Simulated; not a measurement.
# An interface of Mo on SiC

The task, for SiC: strain Mo to the base's plane, then build the interface, and read its line-up and energy.

The COD entry's cell or inner coordinates are ideal or old and differ from later refinements, so a difference from it is no clean test against experiment.

Method: DFT PBE, scalar-relativistic, plane waves, PAW.

1 further run of the same task is left out (set aside as unsound or not needed).

## Step 1: The starting structure

The structure is cubic, space group F-43m (No. 216). The conventional cell has a = 4.380 Å, b = 4.380 Å, c = 4.380 Å, α = 90.00°, β = 90.00°, γ = 90.00°. Around Si (site symmetry -43m) lie 4 C at 1.90 Å. Around C (site symmetry -43m) lie 4 Si at 1.90 Å.

Structure file:

```cif
data_structure
_symmetry_space_group_name_H-M 'P 1'
_symmetry_Int_Tables_number 1
_cell_length_a 3.0969
_cell_length_b 3.0969
_cell_length_c 3.0969
_cell_angle_alpha 60.000
_cell_angle_beta 60.000
_cell_angle_gamma 60.000
_cell_volume 21.00
loop_
_atom_site_label
_atom_site_type_symbol
_atom_site_fract_x
_atom_site_fract_y
_atom_site_fract_z
_atom_site_occupancy
Si1 Si 0.00000 0.00000 0.00000 1
C1 C 0.75000 0.75000 0.75000 1
```

It is the result of an earlier relaxation at this level (volume 10.50 Å³/atom; gap on the mesh: 1.37 eV).

## Step 2: The film's bulk: Mo

Relaxed beforehand at this level: -4956.0200 eV/atom, gap on the mesh none (metal).

```cif
data_structure
_symmetry_space_group_name_H-M 'Im-3m'
_symmetry_Int_Tables_number 229
_cell_length_a 3.1604
_cell_length_b 3.1604
_cell_length_c 3.1604
_cell_angle_alpha 90.000
_cell_angle_beta 90.000
_cell_angle_gamma 90.000
_cell_volume 31.57
loop_
_atom_site_label
_atom_site_type_symbol
_atom_site_symmetry_multiplicity
_atom_site_Wyckoff_symbol
_atom_site_fract_x
_atom_site_fract_y
_atom_site_fract_z
_atom_site_occupancy
Mo1 Mo 2 a 0.00000 0.00000 0.00000 1
```


## Step 3: Mo strained to the base's plane

The (110) plane of Mo is fitted to the (100) plane of SiC, a strain of -2.0 % along x and +3.9 % along y; the third vector and the atoms relax.

input.yaml reads:

```yaml
crystal:
  lattice:
    - [3.0969355071, 0.0, 0.0]
    - [0.0, 9.2908065212, 0.0]
    - [-1.5484677535, 0.0, 2.210369706]
  atoms:
    - { symbol: Mo, position: [0.0, 0.5, 0.0] }
    - { symbol: Mo, position: [0.5, 0.75, 0.0] }
    - { symbol: Mo, position: [0.0, 0.0, 0.0] }
    - { symbol: Mo, position: [0.5, 0.25, 0.0] }
basis:
  ecutwfc: 420
kpoints:
  mp_grid: { grid: [11, 4, 15] }
hamiltonian:
  xc: pbe
scf:
  occupations: { method: gaussian, width: 0.1 }
output:
  forces: true
  stress: true
  eigenvalues: true
relax:
  adjacent_minimum: "off"
  f_tol: 0.01
  max_steps: 50
  cell: { fix: [a, b, gamma], stress_tol: 0.1 }
```

Command:

```console
dft run input.yaml --threads 4 --pin off --max-ram 10240MiB --backend cpu --events-out ev --progress --plain --runs-dir out
```

Log:

```text
Warning: crystal.symmetry: narrowed to the stabiliser of the k-point mesh — unitary ops 32 → 16; excluded 16 operations that carry a point of the 11×4×15 mesh (shift [0, 0, 0]) off the mesh (the run samples exactly the mesh kpoints.mp_grid names, as under crystal.symmetry.detect: false, and its converged state has the mesh's symmetry, not the crystal's; ε∞, the Born charges and the force constants of a linear response (`dielectric:` by the response, `phonons.method: dfpt`) are averaged over those of the crystal's operations that the state keeps within a tolerance, where `mesh_tensors`, `unaveraged_element` or `gamma_mean_max_change_ev_ang2` stands beside them; a row that `dielectric.field_direction` solves alone is averaged likewise, with nothing beside; a Γ-centred mesh of equal divisions is mapped onto itself by every operation and keeps the whole group, as does a half-shifted one under kpoints.further_shifts: images)
Warning: RAYON_NUM_THREADS=4 ignored (pool sized by the plan → 4); use --threads N
Engine: dft, x86_64-unknown-linux-gnu
Pseudopotentials: kind: paw
Pseudopotential: Mo, paw, valence charge 14, recommended cutoff 420 eV (normal), Mo.paw
Functional definition: PBE
  parameter kappa = 0.804
  parameter beta = 0.06672455060314922
  exchange = pbe_x(kappa = kappa, mu = beta*pi^2/3)
  correlation = pbe_c(beta = beta)
Crystal: 4 atoms, lattice volume = 63.599 Å³
Basis set: ecut = 420 eV, 1265 PW (Γ), exchange–correlation on 48×128×40 points (8 copies of the dense FFT grid, shifted against one another)
Bands: 34, of which v1, the nominal top of the filled ones, is band 28 counted from 1 (27 counted from 0)
Symmetry: 16 space group operations
k-points: 249 of 660
Non-local potential: Mo, projectors of the file, l = 0: 3, l = 1: 2, l = 2: 2, l = 3: 1
PAW form: soft (Blöchl's): semilocal exchange-correlation on the pseudo side does not see the compensation charge
PAW one-centre angular grid: Mo, 590 points (default); XC on 64 Gauss nodes
Initial density: superposition of atomic densities (neutral atoms: chi_scale 0, normalization atom), corrected by the library's trained network
Initial wavefunctions: pseudopotential atomic-orbital guess
Functional: x = pbe(κ = 0.804, μ = 0.2195149727645171), c = pbe(β = 0.06672455060314922)
SCF iter   1: F=—  HF=-19823.984166 eV  |F-HF|=—  |Δ(HF+E_count)|=         —  Δρ=2.66e-3  dr2=2.64e-3  ethr=1.77e-3  ⟨swp⟩=5.6  Hψ=70669  notcnv=0  defer=33
automatic band count: the SCF goes on with 40 bands, as 34 were too few: the levels above may hold too much charge
preconditioner: auto → Kerker (q_TF=auto, 2.671 Å⁻¹)  [metal: Δε(μ)=0.005 eV  Ē_g=5.801 eV  σ=0.100 eV  W_gap=0.03  n_scr=18 (ndim 8)  ℏωp=22.8 eV  f_vac=0.000  D(μ)=2.69/eV (n_scr^D=20)]
SCF iter   2: F=—  HF=-19823.984369 eV  |F-HF|=—  |Δ(HF+E_count)|=   2.03e-4  Δρ=1.60e-3  dr2=9.97e-4  ethr=4.71e-6  ⟨swp⟩=2.1  Hψ=14492  notcnv=0  defer=36
SCF iter   3: F=—  HF=-19823.984246 eV  |F-HF|=—  |Δ(HF+E_count)|=   1.23e-4  Δρ=1.62e-4  dr2=6.71e-6  ethr=1.78e-6  ⟨swp⟩=2.0  Hψ=11601  notcnv=0  defer=36
SCF iter   4: F=—  HF=-19823.984286 eV  |F-HF|=—  |Δ(HF+E_count)|=   3.93e-5  Δρ=2.90e-5  dr2=2.15e-7  ethr=1.20e-8  ⟨swp⟩=2.6  Hψ=15204  notcnv=0  defer=36
iter 5 did not close the SCF: its close was put off for the readings that it lacked (scf_convergence_deferred on its scf_iter line)
SCF iter   5: F=-19823.984286 eV  HF=-19823.984286 eV  |F-HF|=3.26e-9  |Δ(HF+E_count)|=   7.62e-8  Δρ=5.04e-6  dr2=5.90e-9  ethr=3.84e-10  ⟨swp⟩=2.1  Hψ=14535  notcnv=0  defer=36
SCF iter   6: F=-19823.984286 eV  HF=-19823.984286 eV  |F-HF|=2.18e-11  |Δ(HF+E_count)|=   3.76e-9  Δρ=7.26e-7  dr2=1.62e-10  ethr=1.05e-11  ⟨swp⟩=4.3  Hψ=33715  notcnv=0
SCF 1 converged in 6 iterations: F = -19823.984286 eV  dr2 = 1.62e-10
relax step   1: F+E_penalty+E_count = -19823.98428563 eV  Δ(F+E_penalty+E_count) = +0.000e0 eV  max|allowed force component| = 3.160e-28 eV/Å  Δτ_max = 0.0000 Å  P = -1.223 GPa  Ω = 63.599 Å³  fix = [a, b, gamma]  reactions: a +6.232, b -10.356 GPa  (6 SCF iters, dr2 threshold 1.00e-7 eV, accepted)
Crystal: 4 atoms, lattice volume = 63.746 Å³
Basis set: ecut = 420 eV, 1273 PW (Γ), exchange–correlation on 48×128×40 points (8 copies of the dense FFT grid, shifted against one another)
Bands: 40, of which v1, the nominal top of the filled ones, is band 28 counted from 1 (27 counted from 0)
Initial density: handed on by an earlier stage of this run
Initial wavefunctions: those handed on with the density
iter 1 solved again at ethr=7.28e-8 eV; its pass at ethr=3.10e-3 eV (dr2=4.07e-5 eV) is discarded
SCF iter   1: F=—  HF=-19823.984285 eV  |F-HF|=—  |Δ(HF+E_count)|=         —  Δρ=4.02e-4  dr2=4.46e-5  ethr=7.28e-8  ⟨swp⟩=3.0  Hψ=47434  notcnv=0
preconditioner: auto → Kerker (q_TF=auto, 2.670 Å⁻¹)  [metal: Δε(μ)=0.011 eV  Ē_g=5.779 eV  σ=0.100 eV  W_gap=0.06  n_scr=18 (ndim 8)  ℏωp=22.8 eV  f_vac=0.000  D(μ)=2.68/eV (n_scr^D=20)]
SCF iter   2: F=—  HF=-19823.984326 eV  |F-HF|=—  |Δ(HF+E_count)|=   4.14e-5  Δρ=2.36e-4  dr2=1.64e-5  ethr=7.28e-8  ⟨swp⟩=1.0  Hψ=9960  notcnv=0
iter 3 did not close the SCF: its close was put off for the readings that it lacked (scf_convergence_deferred on its scf_iter line)
SCF iter   3: F=-19823.984325 eV  HF=-19823.984325 eV  |F-HF|=2.12e-8  |Δ(HF+E_count)|=   7.52e-7  Δρ=1.98e-5  dr2=1.02e-7  ethr=2.93e-8  ⟨swp⟩=2.0  Hψ=13817  notcnv=0
iter 4 did not close the SCF: its close was put off for the readings that it lacked (scf_convergence_deferred on its scf_iter line)
SCF iter   4: F=-19823.984325 eV  HF=-19823.984325 eV  |F-HF|=3.86e-10  |Δ(HF+E_count)|=   3.98e-8  Δρ=1.79e-6  dr2=9.60e-10  ethr=1.83e-10  ⟨swp⟩=2.3  Hψ=16252  notcnv=0
iter 5 did not close the SCF: its close was put off for the readings that it lacked (scf_convergence_deferred on its scf_iter line)
SCF iter   5: F=-19823.984325 eV  HF=-19823.984325 eV  |F-HF|=1.82e-11  |Δ(HF+E_count)|=  4.55e-10  Δρ=4.28e-7  dr2=4.90e-11  ethr=1.71e-12  ⟨swp⟩=2.2  Hψ=15291  notcnv=0
SCF iter   6: F=-19823.984325 eV  HF=-19823.984325 eV  |F-HF|=7.28e-12  |Δ(HF+E_count)|=  1.82e-11  Δρ=5.10e-8  dr2=8.17e-13  ethr=1.00e-12  ⟨swp⟩=1.0  Hψ=20916  notcnv=0
SCF 2 converged in 6 iterations: F = -19823.984325 eV  dr2 = 8.17e-13
relax step   2: F+E_penalty+E_count = -19823.98432541 eV  Δ(F+E_penalty+E_count) = -3.978e-5 eV  max|allowed force component| = 2.114e-28 eV/Å  Δτ_max = 0.0000 Å  P = -1.829 GPa  Ω = 63.746 Å³  energy of the carried Pulay correction = -4.314e-5 eV  fix = [a, b, gamma]  reactions: a +5.795, b -10.744 GPa  (6 SCF iters, dr2 threshold 4.00e-7 eV, accepted)
Crystal: 4 atoms, lattice volume = 63.670 Å³
Basis set: ecut = 420 eV, 1269 PW (Γ), exchange–correlation on 48×128×40 points (8 copies of the dense FFT grid, shifted against one another)
iter 1 solved again at ethr=1.34e-8 eV; its pass at ethr=3.10e-3 eV (dr2=7.49e-6 eV) is discarded
SCF iter   1: F=—  HF=-19823.984444 eV  |F-HF|=—  |Δ(HF+E_count)|=         —  Δρ=1.67e-4  dr2=7.41e-6  ethr=1.34e-8  ⟨swp⟩=3.0  Hψ=45670  notcnv=0
preconditioner: auto → Kerker (q_TF=auto, 2.671 Å⁻¹)  [metal: Δε(μ)=0.013 eV  Ē_g=5.787 eV  σ=0.100 eV  W_gap=0.07  n_scr=18 (ndim 8)  ℏωp=22.8 eV  f_vac=0.000  D(μ)=2.69/eV (n_scr^D=20)]
SCF iter   2: F=—  HF=-19823.984486 eV  |F-HF|=—  |Δ(HF+E_count)|=   4.22e-5  Δρ=9.82e-5  dr2=2.73e-6  ethr=1.32e-8  ⟨swp⟩=1.0  Hψ=9960  notcnv=0
iter 3 did not close the SCF: its close was put off for the readings that it lacked (scf_convergence_deferred on its scf_iter line)
SCF iter   3: F=-19823.984486 eV  HF=-19823.984486 eV  |F-HF|=3.03e-9  |Δ(HF+E_count)|=   1.57e-8  Δρ=8.20e-6  dr2=1.91e-8  ethr=4.87e-9  ⟨swp⟩=1.8  Hψ=12569  notcnv=0
iter 4 did not close the SCF: its close was put off for the readings that it lacked (scf_convergence_deferred on its scf_iter line)
SCF iter   4: F=-19823.984486 eV  HF=-19823.984486 eV  |F-HF|=1.02e-10  |Δ(HF+E_count)|=   8.22e-9  Δρ=8.06e-7  dr2=1.53e-10  ethr=3.40e-11  ⟨swp⟩=2.5  Hψ=16409  notcnv=0
iter 5 did not close the SCF: its close was put off for the readings that it lacked (scf_convergence_deferred on its scf_iter line)
SCF iter   5: F=-19823.984486 eV  HF=-19823.984486 eV  |F-HF|=3.64e-12  |Δ(HF+E_count)|=  1.06e-10  Δρ=1.78e-7  dr2=9.33e-12  ethr=1.00e-12  ⟨swp⟩=1.1  Hψ=10075  notcnv=0
SCF iter   6: F=-19823.984486 eV  HF=-19823.984486 eV  |F-HF|=0.00e0  |Δ(HF+E_count)|=  3.64e-12  Δρ=2.38e-8  dr2=1.65e-13  ethr=1.00e-12  ⟨swp⟩=1.0  Hψ=20916  notcnv=0
SCF 3 converged in 6 iterations: F = -19823.984486 eV  dr2 = 1.65e-13
relax step   3: F+E_penalty+E_count = -19823.98448646 eV  Δ(F+E_penalty+E_count) = -1.611e-4 eV  max|allowed force component| = 5.908e-28 eV/Å  Δτ_max = 0.0000 Å  P = -1.519 GPa  Ω = 63.670 Å³  energy of the carried Pulay correction = -2.085e-5 eV  fix = [a, b, gamma]  reactions: a +6.014, b -10.540 GPa  (6 SCF iters, dr2 threshold 4.00e-7 eV, accepted)
Initial wavefunctions: pseudopotential atomic-orbital guess (no wavefunctions were taken with the density)
iter 1 solved again at ethr=6.41e-9 eV; its pass at ethr=3.10e-3 eV (dr2=3.59e-6 eV) is discarded
SCF iter   1: F=—  HF=-19823.984456 eV  |F-HF|=—  |Δ(HF+E_count)|=         —  Δρ=7.05e-5  dr2=6.68e-8  ethr=6.41e-9  ⟨swp⟩=3.6  Hψ=65578  notcnv=0
SCF iter   2: F=—  HF=-19823.984505 eV  |F-HF|=—  |Δ(HF+E_count)|=   4.92e-5  Δρ=3.58e-5  dr2=1.72e-8  ethr=1.19e-10  ⟨swp⟩=1.3  Hψ=10559  notcnv=0
iter 3 did not close the SCF: its close was put off for the readings that it lacked (scf_convergence_deferred on its scf_iter line)
SCF iter   3: F=-19823.984506 eV  HF=-19823.984506 eV  |F-HF|=1.09e-11  |Δ(HF+E_count)|=   1.47e-6  Δρ=1.99e-7  dr2=4.57e-12  ethr=3.07e-11  ⟨swp⟩=1.0  Hψ=9960  notcnv=0
iter 4 did not close the SCF: its close was put off for the readings that it lacked (scf_convergence_deferred on its scf_iter line)
SCF iter   4: F=-19823.984506 eV  HF=-19823.984506 eV  |F-HF|=3.64e-12  |Δ(HF+E_count)|=  1.46e-11  Δρ=7.35e-8  dr2=7.18e-13  ethr=1.00e-12  ⟨swp⟩=1.0  Hψ=9961  notcnv=0
iter 5 did not close the SCF: its close was put off for the readings that it lacked (scf_convergence_deferred on its scf_iter line)
SCF iter   5: F=-19823.984506 eV  HF=-19823.984506 eV  |F-HF|=3.64e-12  |Δ(HF+E_count)|=    0.00e0  Δρ=4.20e-9  dr2=4.84e-15  ethr=1.00e-12  ⟨swp⟩=1.0  Hψ=9960  notcnv=0
iter 6 did not close the SCF: its close was put off for the readings that it lacked (scf_convergence_deferred on its scf_iter line)
SCF iter   6: F=-19823.984506 eV  HF=-19823.984506 eV  |F-HF|=3.64e-12  |Δ(HF+E_count)|=  3.64e-12  Δρ=1.14e-9  dr2=3.63e-16  ethr=1.00e-12  ⟨swp⟩=1.0  Hψ=9960  notcnv=0
SCF iter   7: F=-19823.984506 eV  HF=-19823.984506 eV  |F-HF|=0.00e0  |Δ(HF+E_count)|=  3.64e-12  Δρ=2.77e-10  dr2=3.35e-17  ethr=1.00e-12  ⟨swp⟩=1.1  Hψ=20937  notcnv=0
SCF 4 converged in 7 iterations: F = -19823.984506 eV  dr2 = 3.35e-17
relax step   4: F+E_penalty+E_count = -19823.98450630 eV  Δ(F+E_penalty+E_count) = -1.984e-5 eV  max|allowed force component| = 5.730e-28 eV/Å  Δτ_max = 0.0000 Å  P = -1.519 GPa  Ω = 63.670 Å³  fix = [a, b, gamma]  reactions: a +6.013, b -10.541 GPa  stress off target by 4.12e-2 GPa on what of the cell is left free  SCF on the basis re-selected at this cell (its energy is not comparable with the rows above)  (7 SCF iters)
basis re-selected at this cell: Δ(F+E_penalty+E_count) = -1.984e-5 eV, ΔP = -0.000 GPa vs the last step (what re-selecting the basis moved, of the pressure what is left beyond the Pulay correction that the steps carried, after the strain that the cell walked since its last selection, with what the two solves' SCF thresholds leave and, on support functions, any second-order correction that the steps lacked; it is no measure of the basis error at this ecutwfc). This SCF's stress stands 4.12e-2 GPa from its target on what of the cell is left free (relax.cell.stress_tol is 1.00e-1 GPa) and its largest allowed force component is 5.73e-28 eV/Å (relax.f_tol is 1.00e-2 eV/Å): within both
SCF converged after 7 iterations
Free energy (F): -19823.984506 eV
Harris-Foulkes:  -19823.984506 eV  (|F-HF|=0.00e0)
Internal energy: -19823.971080 eV  (E = F + TS)
E sigma→0 (E₀):  -19823.977793 eV
Entropy (-TS):   -0.013426 eV (-3.357 meV/atom)
Fermi energy:    20.634012 eV
--- Per-component energies (eV) ---
  E_band       = -243.130381
  E_kinetic    = 1761.348523
  E_local      = -3191.298834  (includes V_loc(G=0)·N_el)
  E_nonlocal   = 570.137439
  E_hartree    = 1053.658580
  E_xc         = -733.517258
  E_vxc        = -915.441004  (∫ρ·V_xc dr)
  E_paw        = -12804.626114  (= ΣΔE_a)
  E_vpaw       = -575.193839  (= ΣTr[D̂ρ^β])
  E_aug_tail   = 0.000173  (compensation charges beyond the density's cutoff)
  E_ewald      = -6479.673589
  E_smearing   = -0.013426  (= −TS)
  E_closure    = -0.000000  (closes the sum)
  Σ components = -19823.984506   (vs F -19823.984506, Δ=0.00e0)
--- Forces (eV/Å), atoms counted from 1 ---
  atom   1  Mo     0.00000000     0.00000000     0.00000000
  atom   2  Mo    -0.00000000     0.00000000    -0.00000000
  atom   3  Mo     0.00000000     0.00000000     0.00000000
  atom   4  Mo    -0.00000000     0.00000000    -0.00000000
  max |Σ_I F_I| component: 2.29e-27 eV/Å
--- Stress (GPa, compression-positive) ---
        6.013419       0.000000      -0.027609
        0.000000     -10.540604       0.000000
       -0.027609       0.000000      -0.030521
  P = ⅓ Tr σ = -1.5192 GPa (-15.192 kbar)
--- Band table (eV; the first three rows and the last of 249) ---
  k-point 0: bands = ["-40.6191", "-40.5183", "-40.5183", "-40.4156", "-15.1935", "-14.6121", "-14.6121", "-14.2222", "-14.0630", "-14.0630", "-13.9937", "-13.8991", "-13.8560", "-13.8526", "-13.8526", "-13.8493", "13.5006", "15.3362", "15.3362", "15.5021", "17.4871", "18.2174", "18.2174", "18.8129", "18.8129", "19.0162", "19.1006", "19.8557", "21.6600", "21.8136", "21.8136", "21.9372", "21.9372", "22.0925", "22.2158", "22.5446", "22.7026", "22.7026", "23.0836", "24.9793"]
  k-point 1: bands = ["-40.6072", "-40.5076", "-40.5076", "-40.4062", "-15.1755", "-14.6048", "-14.6048", "-14.2468", "-14.0862", "-14.0862", "-13.9921", "-13.9214", "-13.9167", "-13.9086", "-13.9086", "-13.9071", "13.6978", "15.5176", "15.5176", "15.6701", "17.6885", "18.4054", "18.4054", "18.7727", "18.7727", "19.0576", "19.2897", "19.7418", "20.7025", "21.3211", "21.3211", "21.8629", "21.8629", "21.8703", "21.8860", "22.5107", "22.9822", "22.9822", "24.0805", "24.9374"]
  k-point 2: bands = ["-40.5733", "-40.4773", "-40.4773", "-40.3796", "-15.1242", "-14.5864", "-14.5864", "-14.3156", "-14.1514", "-14.1514", "-14.1064", "-14.0629", "-14.0629", "-14.0500", "-13.9874", "-13.9820", "14.2461", "16.0006", "16.0006", "16.1007", "18.2827", "18.6773", "18.6773", "18.9489", "18.9489", "19.1340", "19.3659", "19.4356", "19.8545", "20.4701", "20.4701", "21.1811", "21.3989", "21.6718", "21.6718", "22.4297", "23.3272", "23.3272", "24.8208", "25.5133"]
  k-point 248: bands = ["-40.3911", "-40.3911", "-40.3610", "-40.3610", "-15.1050", "-15.1050", "-15.0529", "-15.0529", "-14.4774", "-14.4774", "-14.3287", "-14.3287", "-14.0368", "-14.0368", "-13.9838", "-13.9838", "15.9502", "15.9502", "16.3147", "16.3147", "17.2861", "17.2861", "17.7297", "17.7297", "19.7757", "19.7757", "20.3914", "20.3914", "21.9028", "21.9028", "22.6132", "22.6132", "23.1960", "23.1960", "23.6161", "23.6161", "24.0123", "24.0123", "27.6143", "27.6143"]
--- Relaxed structure (3 steps of the walk, 3 accepted, 1 SCFs on fresh bases) ---
  F+E_penalty+E_count = -19823.98450630 eV   max|allowed force component| = 5.730e-28 eV/Å   (the final SCF, on the basis selected at the relaxed cell)
  cell:  # Å, volume = 63.6702 Å³
    - [3.0969336346471055, 7.777630163581113e-27, -0.0034055437453603594]
    - [2.333287638307582e-26, 9.2908065212, 8.31902907768837e-29]
    - [-1.5508974493321985, -3.8629190517160765e-27, 2.2145483784459574]
  atoms:
    - { symbol: Mo, position: [-2.8166099132928823e-43, 0.5, 2.802596928649634e-45] }
    - { symbol: Mo, position: [0.49999999999999994, 0.7500000000000001, -1.0842021724855044e-19] }
    - { symbol: Mo, position: [1.143891993533738e-64, -1.518267781992895e-38, -4.531826418403901e-75] }
    - { symbol: Mo, position: [0.49999999999999994, 0.25, -1.0842021724855044e-19] }
```

Run time: 25 s. Hardware: 4 threads of Intel Xeon Platinum 8488C (Sapphire Rapids), shared host; peak memory 0.81 GiB.

Step by step:

```
step  energy from step 1 (eV/cell)  largest force component (eV/Å)  pressure (GPa)  volume (Å³)
   1                        0.0000                          0.0000           -1.22        63.60
   2                        0.0000                          0.0000           -1.83        63.75
   3                       -0.0002                          0.0000           -1.52        63.67
   4                       -0.0002                          0.0000           -1.52        63.67
```

Step 1 is the start. Step 4 repeats the geometry before it on a plane-wave basis chosen anew for that cell, so its energy need not be comparable with the rows above.

|  | before | after | change |
| --- | --- | --- | --- |
| a (Å) | 3.097 | 3.097 | 0.0 % |
| b (Å) | 9.291 | 9.291 | 0.0 % |
| c (Å) | 2.699 | 2.704 | +0.2 % |
| β (°) | 125.01 | 125.07 | 0.0 % |
| volume (Å³/atom) | 15.90 | 15.92 | +0.1 % |
| shortest distance (Å) | 2.699 | 2.698 | 0.0 % |
| space group (0.01 Å) | Fmmm | Fmmm | same |

The pressure that remains comes from the held plane.

## Step 4: Single point of the strained film

input.yaml, as its differences from that of step 3:

```diff
@@ -2,5 +2,5 @@
   lattice:
-    - [3.0969355071, 0.0, 0.0]
+    - [3.0969336346, 0.0, -0.0034055437]
     - [0.0, 9.2908065212, 0.0]
-    - [-1.5484677535, 0.0, 2.210369706]
+    - [-1.5508974493, 0.0, 2.2145483784]
   atoms:
@@ -22,6 +22 @@
   eigenvalues: true
-relax:
-  adjacent_minimum: "off"
-  f_tol: 0.01
-  max_steps: 50
-  cell: { fix: [a, b, gamma], stress_tol: 0.1 }
```

Command:

```console
dft run input.yaml --threads 4 --pin off --max-ram 10240MiB --backend cpu --events-out ev --progress --plain --runs-dir out
```

Log (excerpt; [...] marks lines left out):

```text
Warning: RAYON_NUM_THREADS=4 ignored (pool sized by the plan → 4); use --threads N
[...]
Pseudopotentials: kind: paw
Pseudopotential: Mo, paw, valence charge 14, recommended cutoff 420 eV (normal), Mo.paw
Functional definition: PBE
[...]
Crystal: 4 atoms, lattice volume = 63.670 Å³
Basis set: ecut = 420 eV, 1269 PW (Γ), exchange–correlation on 48×128×40 points (8 copies of the dense FFT grid, shifted against one another)
[...]
--- Forces (eV/Å), atoms counted from 1 ---
  atom   1  Mo     0.00000000     0.00000000     0.00000000
  atom   2  Mo     0.00000000    -0.00000000     0.00000000
  atom   3  Mo     0.00000000     0.00000000     0.00000000
  atom   4  Mo     0.00000000    -0.00000000     0.00000000
[...]
--- Stress (GPa, compression-positive) ---
        6.013436      -0.000000      -0.027610
        0.000000     -10.540584       0.000000
       -0.027610       0.000000      -0.030498
  P = ⅓ Tr σ = -1.5192 GPa (-15.192 kbar)
--- Band table (eV; the first three rows and the last of 249) ---
[...]
```

Run time: 5.5 s. Hardware: 4 threads of Intel Xeon Platinum 8488C (Sapphire Rapids), shared host; peak memory 0.75 GiB.

## Step 5: Building the stack

12 atoms of Mo (110) lie on 24 atoms of SiC (100), repeated as a superlattice. The planes that meet are Si and Mo at one interface, C and Mo at the other. The film is shifted by (0, 0) of the plane's vectors.

The stack as built. Layers, bottom to top:

```
plane  atoms per cell  height over the lowest (Å)
    1              C3                        0.00
    2             Si3                        1.09
    3              C3                        2.19
    4             Si3                        3.28
    5              C3                        4.38
    6             Si3                        5.47
    7              C3                        6.57
    8             Si3                        7.66
    9             Mo4                       10.39
   10             Mo4                       12.61
   11             Mo4                       14.82
```

(Continued in part 2 of 3.)
